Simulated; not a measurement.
**ReP3: from a guess to a relaxed structure**

Aim: relax a trial structure of ReP3 and see where it ends.

Method: DFT PBE, scalar-relativistic, plane waves, PAW.

### 1 The starting structure

It takes space group P-6m2 (No. 187, hexagonal). Conventional cell: a = 2.903 Å, b = 2.903 Å, c = 9.009 Å, α = 90.00°, β = 90.00°, γ = 120.00°. Around Re (site symmetry -6m2) lie 6 P at 2.75 Å and 6 Re at 2.90 Å. P (site symmetry -6m2) is surrounded by 12 P at 2.87 to 2.90 Å. P (site symmetry 3m) has 3 Re at 2.75 Å as nearest neighbours.

Structure file:

```
CELL_PARAMETERS angstrom
2.90340 0.00000 0.00000
-1.45170 2.51442 0.00000
0.00000 0.00000 9.00919
ATOMIC_POSITIONS crystal
Re 0.66667 0.33333 0.00000
P 0.66667 0.33333 0.50000
P 0.33333 0.66667 0.24192
P 0.33333 0.66667 0.75808
```

The cell is invented: species swapped into a database cell of GaAg3 (P-6m2, No. 187), with Re on the Ga sites and P on the Ag sites. Its size is a rough estimate.

### 2 Probe: one point on a coarse mesh

input.yaml reads:

```yaml
crystal:
  lattice:
    - [2.90340043, 0.0, 0.0]
    - [-1.45170022, 2.51441853, 0.0]
    - [0.0, 0.0, 9.00918817]
  atoms:
    - { symbol: Re, position: [0.66666667, 0.33333333, 0.0] }
    - { symbol: P, position: [0.66666667, 0.33333333, 0.5] }
    - { symbol: P, position: [0.33333333, 0.66666667, 0.24192345] }
    - { symbol: P, position: [0.33333333, 0.66666667, 0.75807655] }
basis:
  ecutwfc: 420
kpoints:
  mp_grid: { grid: [6, 6, 2] }
hamiltonian:
  xc: pbe
scf:
  occupations: { method: gaussian, width: 0.1 }
  lower_state_search: "off"
output:
  forces: true
  stress: true
  eigenvalues: true
```

Launch:

```
dft run input.yaml --threads 1 --pin off --max-ram 2560MiB --backend cpu --events-out ev --progress --plain --runs-dir out
```

What it wrote, cut to the lines that bear on the results:

```text
[...]
SCF converged after 6 iterations
Free energy (F): -13132.514207 eV
[...]
E sigma→0 (E₀):  -13132.509618 eV
Entropy (-TS):   -0.009179 eV (-2.295 meV/atom)
Fermi energy:    12.169719 eV
[...]
--- Forces (eV/Å), atoms counted from 1 ---
  atom   1  Re     0.00000000    -0.00000000     0.00000000
  atom   2  P      0.00000000     0.00000000     0.00000000
  atom   3  P     -0.00000000    -0.00000000    -1.94708065
  atom   4  P     -0.00000000     0.00000000     1.94708065
[...]
--- Stress (GPa, compression-positive) ---
      -14.501339      -0.000000       0.000000
       -0.000000     -14.501339      -0.000000
        0.000000      -0.000000     -23.847526
  P = ⅓ Tr σ = -17.6167 GPa (-176.167 kbar)
--- Band table (eV; the first three rows and the last of 14) ---
  k-point 0: bands = ["-67.9342", "-29.9012", "-29.4623", "-29.4623", "-2.2130", "-0.8395", "0.4491", "5.7100", "6.4628", "9.7316", "10.8490", "10.8490", "12.8789", "12.8789", "14.2901", "16.2242", "16.2242", "16.9154", "16.9154"]
[...]
```

It took 1.8 s on 1 thread of Arm Neoverse V1, shared host; peak memory 0.3 GiB.

From the probe: pressure -17.6 GPa, largest force 1.95 eV/Å, gap on this mesh none (metal). A cheap, loose relaxation comes first.

### 3 A loose first relaxation

Changes to input.yaml since step 2:

```diff
@@ -23 +23,6 @@
   eigenvalues: true
+relax:
+  adjacent_minimum: "off"
+  f_tol: 0.04
+  max_steps: 70
+  cell: { stress_tol: 0.4 }
```

Launch:

```
dft run input.yaml --threads 1 --pin off --max-ram 2560MiB --backend cpu --events-out ev --progress --plain --runs-dir out
```

What it wrote:

```text
Warning: RAYON_NUM_THREADS=1 ignored (pool sized by the plan → 1); use --threads N
Engine: dft, aarch64-unknown-linux-gnu
Pseudopotentials: kind: paw
Pseudopotential: Re, paw, valence charge 15, recommended cutoff 420 eV (normal), Re.paw
Pseudopotential: P, paw, valence charge 5, recommended cutoff 420 eV (normal), P.paw
Functional definition: PBE
  parameter kappa = 0.804
  parameter beta = 0.06672455060314922
  exchange = pbe_x(kappa = kappa, mu = beta*pi^2/3)
  correlation = pbe_c(beta = beta)
Crystal: 4 atoms, lattice volume = 65.770 Å³
Basis set: ecut = 420 eV, 1267 PW (Γ), exchange–correlation on 40×40×128 points (8 copies of the dense FFT grid, shifted against one another)
Bands: 19, of which v1, the nominal top of the filled ones, is band 15 counted from 1 (14 counted from 0)
Symmetry: 12 space group operations
Space group: P-6m2 (ITA 187), of the structure as read, at distance tolerance 4.0e-5 Å
k-points: 14 of 72 (time reversal used)
Non-local potential: Re, projectors of the file, l = 0: 3, l = 1: 2, l = 2: 2, l = 3: 1
Non-local potential: P, projectors of the file, l = 0: 2, l = 1: 2, l = 2: 2
PAW form: soft (Blöchl's): semilocal exchange-correlation on the pseudo side does not see the compensation charge
PAW one-centre angular grid: Re, 590 points (default); XC on 64 Gauss nodes
PAW one-centre angular grid: P, 110 points (default); XC on 64 Gauss nodes
Initial density: superposition of atomic densities (neutral atoms: chi_scale 0, normalization atom), corrected by the library's trained network
Initial wavefunctions: pseudopotential atomic-orbital guess
Functional: x = pbe(κ = 0.804, μ = 0.2195149727645171), c = pbe(β = 0.06672455060314922)
SCF iter   1: F=—  HF=-13132.518408 eV  |F-HF|=—  |Δ(HF+E_count)|=         —  Δρ=5.41e-3  dr2=5.55e-2  ethr=1.77e-3  ⟨swp⟩=6.2  Hψ=1349  notcnv=0
preconditioner: auto → none  [insulator: Δε(μ)=0.196 eV  Ē_g=6.648 eV  σ=0.100 eV  W_gap=0.66  n_scr=6 (ndim 8)  ℏωp=21.5 eV  f_vac=0.000  D(μ)=1.84/eV (n_scr^D=6)  ε∞_Penn≈11.4]
SCF iter   2: F=—  HF=-13132.513749 eV  |F-HF|=—  |Δ(HF+E_count)|=   4.66e-3  Δρ=2.10e-3  dr2=1.94e-3  ethr=1.85e-4  ⟨swp⟩=1.1  Hψ=380  notcnv=0
SCF iter   3: F=—  HF=-13132.514124 eV  |F-HF|=—  |Δ(HF+E_count)|=   3.75e-4  Δρ=6.99e-4  dr2=5.77e-4  ethr=6.48e-6  ⟨swp⟩=2.1  Hψ=392  notcnv=0
SCF iter   4: F=—  HF=-13132.514182 eV  |F-HF|=—  |Δ(HF+E_count)|=   5.79e-5  Δρ=2.50e-4  dr2=2.40e-5  ethr=1.92e-6  ⟨swp⟩=1.9  Hψ=303  notcnv=0
SCF iter   5: F=—  HF=-13132.514207 eV  |F-HF|=—  |Δ(HF+E_count)|=   2.46e-5  Δρ=4.15e-5  dr2=5.40e-7  ethr=8.00e-8  ⟨swp⟩=2.3  Hψ=393  notcnv=0
SCF iter   6: F=-13132.514207 eV  HF=-13132.514207 eV  |F-HF|=1.39e-8  |Δ(HF+E_count)|=   5.80e-7  Δρ=7.19e-6  dr2=1.57e-8  ethr=3.33e-10  ⟨swp⟩=6.6  Hψ=1232  notcnv=0
SCF 1 converged in 6 iterations: F = -13132.514207 eV  dr2 = 1.57e-8
relax step   1: F+E_penalty+E_count = -13132.51420729 eV  Δ(F+E_penalty+E_count) = +0.000e0 eV  max|allowed force component| = 1.947e0 eV/Å  Δτ_max = 0.0000 Å  P = -17.617 GPa  Ω = 65.770 Å³  (6 SCF iters, dr2 threshold 1.00e-7 eV, accepted)
Crystal: 4 atoms, lattice volume = 58.634 Å³
Basis set: ecut = 420 eV, 1133 PW (Γ), exchange–correlation on 40×40×128 points (8 copies of the dense FFT grid, shifted against one another)
Initial density: handed on by an earlier stage of this run
Initial wavefunctions: those handed on with the density
SCF iter   1: F=—  HF=-13133.587902 eV  |F-HF|=—  |Δ(HF+E_count)|=         —  Δρ=2.28e-2  dr2=2.17e0  ethr=3.10e-3  ⟨swp⟩=6.3  Hψ=1339  notcnv=0
preconditioner: auto → none  [metal: Δε(μ)=0.033 eV  Ē_g=7.539 eV  σ=0.100 eV  W_gap=0.18  n_scr=6 (ndim 8)  ℏωp=22.7 eV  f_vac=0.000  D(μ)=3.50/eV (n_scr^D=38)]
SCF iter   2: F=—  HF=-13133.460074 eV  |F-HF|=—  |Δ(HF+E_count)|=   1.28e-1  Δρ=9.03e-3  dr2=2.03e-1  ethr=3.10e-3  ⟨swp⟩=1.1  Hψ=379  notcnv=0
SCF iter   3: F=—  HF=-13133.443056 eV  |F-HF|=—  |Δ(HF+E_count)|=   1.70e-2  Δρ=2.11e-3  dr2=2.24e-2  ethr=6.75e-4  ⟨swp⟩=2.2  Hψ=302  notcnv=0  defer=4
SCF iter   4: F=—  HF=-13133.441446 eV  |F-HF|=—  |Δ(HF+E_count)|=   1.61e-3  Δρ=7.06e-4  dr2=7.41e-4  ethr=7.47e-5  ⟨swp⟩=1.3  Hψ=266  notcnv=0  defer=4
SCF iter   5: F=—  HF=-13133.441445 eV  |F-HF|=—  |Δ(HF+E_count)|=   1.51e-6  Δρ=2.08e-4  dr2=4.36e-5  ethr=2.47e-6  ⟨swp⟩=2.2  Hψ=357  notcnv=0  defer=4
SCF iter   6: F=—  HF=-13133.441435 eV  |F-HF|=—  |Δ(HF+E_count)|=   9.59e-6  Δρ=4.00e-5  dr2=4.97e-7  ethr=1.45e-7  ⟨swp⟩=2.1  Hψ=349  notcnv=0  defer=4
SCF iter   7: F=-13133.441436 eV  HF=-13133.441436 eV  |F-HF|=1.06e-8  |Δ(HF+E_count)|=   3.32e-7  Δρ=6.36e-6  dr2=2.58e-8  ethr=1.33e-9  ⟨swp⟩=6.2  Hψ=1148  notcnv=0
SCF 2 converged in 7 iterations: F = -13133.441436 eV  dr2 = 2.58e-8
relax step   2: F+E_penalty+E_count = -13133.44143571 eV  Δ(F+E_penalty+E_count) = -9.272e-1 eV  max|allowed force component| = 9.732e-1 eV/Å  Δτ_max = 0.1544 Å  P = +2.056 GPa  Ω = 58.634 Å³  energy of the carried Pulay correction = +2.318e-3 eV  (7 SCF iters, dr2 threshold 4.00e-7 eV, accepted)
Crystal: 4 atoms, lattice volume = 58.384 Å³
Basis set: ecut = 420 eV, 1143 PW (Γ), exchange–correlation on 40×40×128 points (8 copies of the dense FFT grid, shifted against one another)
iter 1 solved again at ethr=1.59e-3 eV; its pass at ethr=3.10e-3 eV (dr2=4.78e-1 eV) is discarded
SCF iter   1: F=—  HF=-13133.605259 eV  |F-HF|=—  |Δ(HF+E_count)|=         —  Δρ=1.27e-2  dr2=4.83e-1  ethr=1.59e-3  ⟨swp⟩=1.0  Hψ=1771  notcnv=0
preconditioner: auto → none  [metal: Δε(μ)=0.040 eV  Ē_g=7.765 eV  σ=0.100 eV  W_gap=0.22  n_scr=6 (ndim 8)  ℏωp=22.8 eV  f_vac=0.000  D(μ)=2.83/eV (n_scr^D=36)]
SCF iter   2: F=—  HF=-13133.569638 eV  |F-HF|=—  |Δ(HF+E_count)|=   3.56e-2  Δρ=4.71e-3  dr2=1.28e-2  ethr=1.59e-3  ⟨swp⟩=1.1  Hψ=268  notcnv=0
SCF iter   3: F=—  HF=-13133.566518 eV  |F-HF|=—  |Δ(HF+E_count)|=   3.12e-3  Δρ=2.10e-3  dr2=1.61e-2  ethr=4.26e-5  ⟨swp⟩=2.1  Hψ=435  notcnv=0
SCF iter   4: F=—  HF=-13133.565724 eV  |F-HF|=—  |Δ(HF+E_count)|=   7.94e-4  Δρ=4.14e-4  dr2=1.07e-4  ethr=4.26e-5  ⟨swp⟩=1.0  Hψ=274  notcnv=0
SCF iter   5: F=—  HF=-13133.565740 eV  |F-HF|=—  |Δ(HF+E_count)|=   1.63e-5  Δρ=8.06e-5  dr2=3.87e-6  ethr=3.56e-7  ⟨swp⟩=2.2  Hψ=375  notcnv=0
SCF iter   6: F=-13133.565742 eV  HF=-13133.565742 eV  |F-HF|=6.81e-8  |Δ(HF+E_count)|=   1.35e-6  Δρ=1.64e-5  dr2=1.69e-7  ethr=1.33e-9  ⟨swp⟩=6.6  Hψ=1222  notcnv=0
SCF 3 converged in 6 iterations: F = -13133.565742 eV  dr2 = 1.69e-7
relax step   3: F+E_penalty+E_count = -13133.56574173 eV  Δ(F+E_penalty+E_count) = -1.243e-1 eV  max|allowed force component| = 9.933e-1 eV/Å  Δτ_max = 0.1356 Å  P = +13.046 GPa  Ω = 58.384 Å³  energy of the carried Pulay correction = +2.404e-3 eV  (6 SCF iters, dr2 threshold 4.00e-7 eV, accepted)
[... from here on, the SCF cycles and remarks between the steps are left out ...]
relax step   4: F+E_penalty+E_count = -13133.76226567 eV  Δ(F+E_penalty+E_count) = -1.965e-1 eV  max|allowed force component| = 1.039e-2 eV/Å  Δτ_max = 0.0312 Å  P = +3.366 GPa  Ω = 60.717 Å³  energy of the carried Pulay correction = +1.614e-3 eV  (6 SCF iters, dr2 threshold 4.00e-7 eV, accepted)
relax step   5: F+E_penalty+E_count = -13134.09166467 eV  Δ(F+E_penalty+E_count) = -3.294e-1 eV  max|allowed force component| = 5.783e-1 eV/Å  Δτ_max = 0.0154 Å  P = -3.488 GPa  Ω = 63.079 Å³  energy of the carried Pulay correction = +8.439e-4 eV  (6 SCF iters, dr2 threshold 4.00e-7 eV, accepted)
relax step   6: F+E_penalty+E_count = -13134.37737907 eV  Δ(F+E_penalty+E_count) = -2.857e-1 eV  max|allowed force component| = 7.687e-1 eV/Å  Δτ_max = 0.0823 Å  P = -3.102 GPa  Ω = 61.165 Å³  energy of the carried Pulay correction = +1.466e-3 eV  (6 SCF iters, dr2 threshold 4.00e-7 eV, accepted)
relax step   7: F+E_penalty+E_count = -13134.50351099 eV  Δ(F+E_penalty+E_count) = -1.261e-1 eV  max|allowed force component| = 5.476e-1 eV/Å  Δτ_max = 0.1385 Å  P = +4.164 GPa  Ω = 56.931 Å³  energy of the carried Pulay correction = +2.911e-3 eV  (6 SCF iters, dr2 threshold 4.00e-7 eV, accepted)
relax step   8: F+E_penalty+E_count = -13134.30433896 eV  Δ(F+E_penalty+E_count) = +1.992e-1 eV  max|allowed force component| = 2.832e-1 eV/Å  Δτ_max = 0.0082 Å  P = +10.444 GPa  Ω = 54.170 Å³  energy of the carried Pulay correction = +3.909e-3 eV  (6 SCF iters, dr2 threshold 4.00e-7 eV, rejected (line search))
relax step   9: F+E_penalty+E_count = -13134.53682752 eV  Δ(F+E_penalty+E_count) = -3.332e-2 eV  max|allowed force component| = 2.525e-1 eV/Å  Δτ_max = 0.0010 Å  P = +0.355 GPa  Ω = 57.855 Å³  energy of the carried Pulay correction = +2.587e-3 eV  (8 SCF iters, accepted)
relax step  10: F+E_penalty+E_count = -13134.53797330 eV  Δ(F+E_penalty+E_count) = -1.146e-3 eV  max|allowed force component| = 2.849e-2 eV/Å  Δτ_max = 0.0221 Å  P = -0.580 GPa  Ω = 57.495 Å³  energy of the carried Pulay correction = +2.713e-3 eV  (6 SCF iters, dr2 threshold 4.00e-7 eV, accepted)
relax step  11: F+E_penalty+E_count = -13134.54779503 eV  Δ(F+E_penalty+E_count) = -9.822e-3 eV  max|allowed force component| = 1.632e-1 eV/Å  Δτ_max = 0.0316 Å  P = +1.030 GPa  Ω = 56.861 Å³  energy of the carried Pulay correction = +2.936e-3 eV  (6 SCF iters, dr2 threshold 4.00e-7 eV, accepted)
relax step  12: F+E_penalty+E_count = -13134.55090629 eV  Δ(F+E_penalty+E_count) = -3.111e-3 eV  max|allowed force component| = 1.407e-1 eV/Å  Δτ_max = 0.0150 Å  P = +0.594 GPa  Ω = 56.801 Å³  energy of the carried Pulay correction = +2.957e-3 eV  (6 SCF iters, dr2 threshold 4.00e-7 eV, accepted)
relax step  13: F+E_penalty+E_count = -13134.25399790 eV  Δ(F+E_penalty+E_count) = +2.969e-1 eV  max|allowed force component| = 2.069e0 eV/Å  Δτ_max = 0.1904 Å  P = +1.557 GPa  Ω = 55.515 Å³  energy of the carried Pulay correction = +3.417e-3 eV  (6 SCF iters, dr2 threshold 4.00e-7 eV, rejected (line search))
relax step  14: F+E_penalty+E_count = -13134.44819844 eV  Δ(F+E_penalty+E_count) = +1.027e-1 eV  max|allowed force component| = 6.593e-1 eV/Å  Δτ_max = 0.0403 Å  P = -5.679 GPa  Ω = 57.917 Å³  energy of the carried Pulay correction = +2.565e-3 eV  (7 SCF iters, rejected (line search))
relax step  15: F+E_penalty+E_count = -13134.55264782 eV  Δ(F+E_penalty+E_count) = -1.742e-3 eV  max|allowed force component| = 1.260e-1 eV/Å  Δτ_max = 0.0317 Å  P = +0.101 GPa  Ω = 56.620 Å³  energy of the carried Pulay correction = +3.021e-3 eV  (7 SCF iters, accepted)
relax step  16: F+E_penalty+E_count = -13134.55283731 eV  Δ(F+E_penalty+E_count) = -1.895e-4 eV  max|allowed force component| = 6.722e-2 eV/Å  Δτ_max = 0.0210 Å  P = -0.217 GPa  Ω = 56.924 Å³  energy of the carried Pulay correction = +2.914e-3 eV  (6 SCF iters, dr2 threshold 4.00e-7 eV, accepted)
relax step  17: F+E_penalty+E_count = -13134.55366767 eV  Δ(F+E_penalty+E_count) = -8.304e-4 eV  max|allowed force component| = 2.076e-2 eV/Å  Δτ_max = 0.0079 Å  P = -0.020 GPa  Ω = 56.784 Å³  energy of the carried Pulay correction = +2.963e-3 eV  (6 SCF iters, dr2 threshold 4.00e-7 eV, accepted)
Basis set: ecut = 420 eV, 1115 PW (Γ), exchange–correlation on 48×48×96 points (8 copies of the dense FFT grid, shifted against one another)
Initial wavefunctions: pseudopotential atomic-orbital guess (no wavefunctions were taken with the density)
iter 1 solved again at ethr=5.30e-8 eV; its pass at ethr=3.10e-3 eV (dr2=1.59e-5 eV) is discarded
SCF iter   1: F=—  HF=-13134.554878 eV  |F-HF|=—  |Δ(HF+E_count)|=         —  Δρ=3.01e-4  dr2=5.61e-6  ethr=5.30e-8  ⟨swp⟩=3.2  Hψ=2107  notcnv=0
preconditioner: auto → none  [insulator: Δε(μ)=0.132 eV  Ē_g=7.865 eV  σ=0.100 eV  W_gap=0.62  n_scr=10 (ndim 8)  ℏωp=23.1 eV  f_vac=0.000  D(μ)=2.44/eV (n_scr^D=24)  ε∞_Penn≈9.6]
SCF iter   2: F=—  HF=-13134.554893 eV  |F-HF|=—  |Δ(HF+E_count)|=   1.49e-5  Δρ=1.46e-4  dr2=1.23e-6  ethr=1.87e-8  ⟨swp⟩=1.6  Hψ=379  notcnv=0
SCF iter   3: F=—  HF=-13134.554894 eV  |F-HF|=—  |Δ(HF+E_count)|=   1.60e-6  Δρ=9.95e-6  dr2=3.66e-8  ethr=4.09e-9  ⟨swp⟩=2.9  Hψ=471  notcnv=0
iter 4 did not close the SCF: its close was put off for the readings that it lacked (scf_convergence_deferred on its scf_iter line)
SCF iter   4: F=-13134.554894 eV  HF=-13134.554894 eV  |F-HF|=1.82e-10  |Δ(HF+E_count)|=   1.64e-8  Δρ=2.54e-6  dr2=1.67e-9  ethr=1.22e-10  ⟨swp⟩=2.5  Hψ=397  notcnv=0
iter 5 did not close the SCF: its close was put off for the readings that it lacked (scf_convergence_deferred on its scf_iter line)
SCF iter   5: F=-13134.554894 eV  HF=-13134.554894 eV  |F-HF|=9.09e-11  |Δ(HF+E_count)|=  9.40e-10  Δρ=5.93e-7  dr2=1.78e-10  ethr=5.56e-12  ⟨swp⟩=2.2  Hψ=418  notcnv=0
SCF iter   6: F=-13134.554894 eV  HF=-13134.554894 eV  |F-HF|=3.64e-12  |Δ(HF+E_count)|=  9.09e-12  Δρ=1.41e-7  dr2=3.52e-12  ethr=1.00e-12  ⟨swp⟩=2.0  Hψ=825  notcnv=0
SCF 18 converged in 6 iterations: F = -13134.554894 eV  dr2 = 3.52e-12
relax step  18: F+E_penalty+E_count = -13134.55489417 eV  Δ(F+E_penalty+E_count) = -1.227e-3 eV  max|allowed force component| = 2.090e-2 eV/Å  Δτ_max = 0.0000 Å  P = +0.034 GPa  Ω = 56.784 Å³  stress off target by 1.72e-1 GPa  SCF on the basis re-selected at this cell (its energy is not comparable with the rows above)  (6 SCF iters)
basis re-selected at this cell: Δ(F+E_penalty+E_count) = -1.227e-3 eV, ΔP = +0.054 GPa vs the last step (what re-selecting the basis moved, of the pressure what is left beyond the Pulay correction that the steps carried, after the strain that the cell walked since its last selection, with what the two solves' SCF thresholds leave and, on support functions, any second-order correction that the steps lacked; it is no measure of the basis error at this ecutwfc). The dense FFT grid was sized anew with the basis: this SCF ran on 24×24×48 points, the steps before it on 20×20×64, so part of this shift can come from that change (see relax.cell in the input reference). This SCF's stress stands 1.72e-1 GPa from its target on what of the cell is left free (relax.cell.stress_tol is 4.00e-1 GPa) and its largest allowed force component is 2.09e-2 eV/Å (relax.f_tol is 4.00e-2 eV/Å): within both
SCF converged after 6 iterations
Free energy (F): -13134.554894 eV
Harris-Foulkes:  -13134.554894 eV  (|F-HF|=3.64e-12)
Internal energy: -13134.542702 eV  (E = F + TS)
E sigma→0 (E₀):  -13134.548798 eV
Entropy (-TS):   -0.012192 eV (-3.048 meV/atom)
Fermi energy:    14.915400 eV
--- Per-component energies (eV) ---
  E_band       = -93.596532
  E_kinetic    = 757.425035
  E_local      = -1726.428700  (includes V_loc(G=0)·N_el)
  E_nonlocal   = 149.548466
  E_hartree    = 690.584539
  E_xc         = -590.647453
  E_vxc        = -489.775488  (∫ρ·V_xc dr)
  E_paw        = -10366.847483  (= ΣΔE_a)
  E_vpaw       = -165.534836  (= ΣTr[D̂ρ^β])
  E_aug_tail   = -0.000064  (compensation charges beyond the density's cutoff)
  E_ewald      = -2048.177041
  E_smearing   = -0.012192  (= −TS)
  E_closure    = -0.000000  (closes the sum)
  Σ components = -13134.554894   (vs F -13134.554894, Δ=0.00e0)
--- Forces (eV/Å), atoms counted from 1 ---
  atom   1  Re     0.00000000    -0.00000000    -0.00000000
  atom   2  P      0.00000000    -0.00000000    -0.00000000
  atom   3  P      0.00000000    -0.00000000     0.02089534
  atom   4  P      0.00000000    -0.00000000    -0.02089534
  max |Σ_I F_I| component: 5.18e-16 eV/Å
--- Stress (GPa, compression-positive) ---
        0.137185      -0.000000      -0.000000
       -0.000000       0.137185      -0.000000
       -0.000000      -0.000000      -0.171754
  P = ⅓ Tr σ = 0.0342 GPa (0.342 kbar)
--- Band table (eV; the first three rows and the last of 14) ---
  k-point 0: bands = ["-65.2440", "-27.1216", "-27.0888", "-27.0888", "-1.1580", "1.8083", "3.5282", "10.1996", "10.8446", "12.0797", "12.0797", "13.4699", "13.4699", "15.6468", "15.6468", "16.2689", "18.1155", "18.1155", "19.0369"]
  k-point 1: bands = ["-65.2440", "-27.1215", "-27.0888", "-27.0888", "-0.8219", "0.6052", "6.0380", "6.8726", "12.1058", "12.1058", "12.6804", "13.2987", "13.2987", "16.2276", "16.2276", "17.0642", "18.0367", "18.0367", "18.3454"]
  k-point 2: bands = ["-65.2400", "-27.1672", "-27.1090", "-27.1076", "-0.6246", "2.2087", "4.1081", "10.2423", "10.6298", "11.0422", "12.5597", "12.5817", "12.8880", "13.4247", "14.7704", "16.6241", "16.9277", "18.2751", "18.4110"]
  k-point 13: bands = ["-65.2258", "-27.3136", "-27.2969", "-27.0648", "3.8382", "4.4263", "4.7593", "7.6764", "7.6985", "8.7600", "9.7072", "10.8386", "11.3031", "13.4597", "13.7163", "14.8254", "16.3489", "17.4630", "17.8651"]
--- Relaxed structure (17 steps of the walk, 14 accepted, 1 SCFs on fresh bases) ---
  F+E_penalty+E_count = -13134.55489417 eV   max|allowed force component| = 2.090e-2 eV/Å   (the final SCF, on the basis selected at the relaxed cell)
  cell:  # Å, volume = 56.7838 Å³
    - [3.0905444573136647, 3.0728223514476046e-9, 9.324995170419484e-18]
    - [-1.5452722313179745, 2.6764900100224143, -4.662497593239114e-18]
    - [2.8935256502074875e-17, 5.3641593920985824e-33, 6.86473061319882]
  atoms:
    - { symbol: Re, position: [0.6666666666666666, 0.3333333333333333, 1.4922661937052488e-18] }
    - { symbol: P, position: [0.6666666666666666, 0.3333333333333333, 0.5] }
    - { symbol: P, position: [0.3333333333333333, 0.6666666666666666, 0.24899178755416795] }
    - { symbol: P, position: [0.33333333333333337, 0.6666666666666666, 0.7510082124458317] }
```

It took 37 s on 1 thread of Arm Neoverse V1, shared host; peak memory 0.32 GiB.

Step by step:

```
step  E - E(step 1) (eV/cell)  largest force component (eV/Å)  pressure (GPa)  volume (Å³)
   1                   0.0000                          1.9471          -17.62        65.77
   2                  -0.9272                          0.9732            2.06        58.63
   3                  -1.0515                          0.9933           13.05        58.38
   4                  -1.2481                          0.0104            3.37        60.72
   5                  -1.5775                          0.5783           -3.49        63.08
   6                  -1.8632                          0.7687           -3.10        61.16
   7                  -1.9893                          0.5476            4.16        56.93
   8                  -1.7901                          0.2832           10.44        54.17
   9                  -2.0226                          0.2525            0.35        57.85
  10                  -2.0238                          0.0285           -0.58        57.49
  11                  -2.0336                          0.1632            1.03        56.86
  12                  -2.0367                          0.1407            0.59        56.80
  13                  -1.7398                          2.0689            1.56        55.52
  14                  -1.9340                          0.6593           -5.68        57.92
  15                  -2.0384                          0.1260            0.10        56.62
  16                  -2.0386                          0.0672           -0.22        56.92
  17                  -2.0395                          0.0208           -0.02        56.78
  18                  -2.0407                          0.0209            0.03        56.78
```

Step 1 is the start. Step 18 repeats the geometry before it on a plane-wave basis chosen anew for that cell, so its energy need not be comparable with the rows above. Steps 8, 13, 14 were tried and not accepted.

|  | before | after | change |
| --- | --- | --- | --- |
| a (Å) | 2.903 | 3.091 | +6.4 % |
| b (Å) | 2.903 | 3.091 | +6.4 % |
| c (Å) | 9.009 | 6.865 | -23.8 % |
| volume (Å³/atom) | 16.44 | 14.20 | -13.7 % |
| shortest distance (Å) | 2.750 | 2.471 | -10.1 % |
| space group (0.01 Å) | P-6m2 | P-6m2 | same |

Forces and stress were held to the start's 12 operations: a distortion of lower symmetry was not tested.

(Part 1 of 3 ends here.)
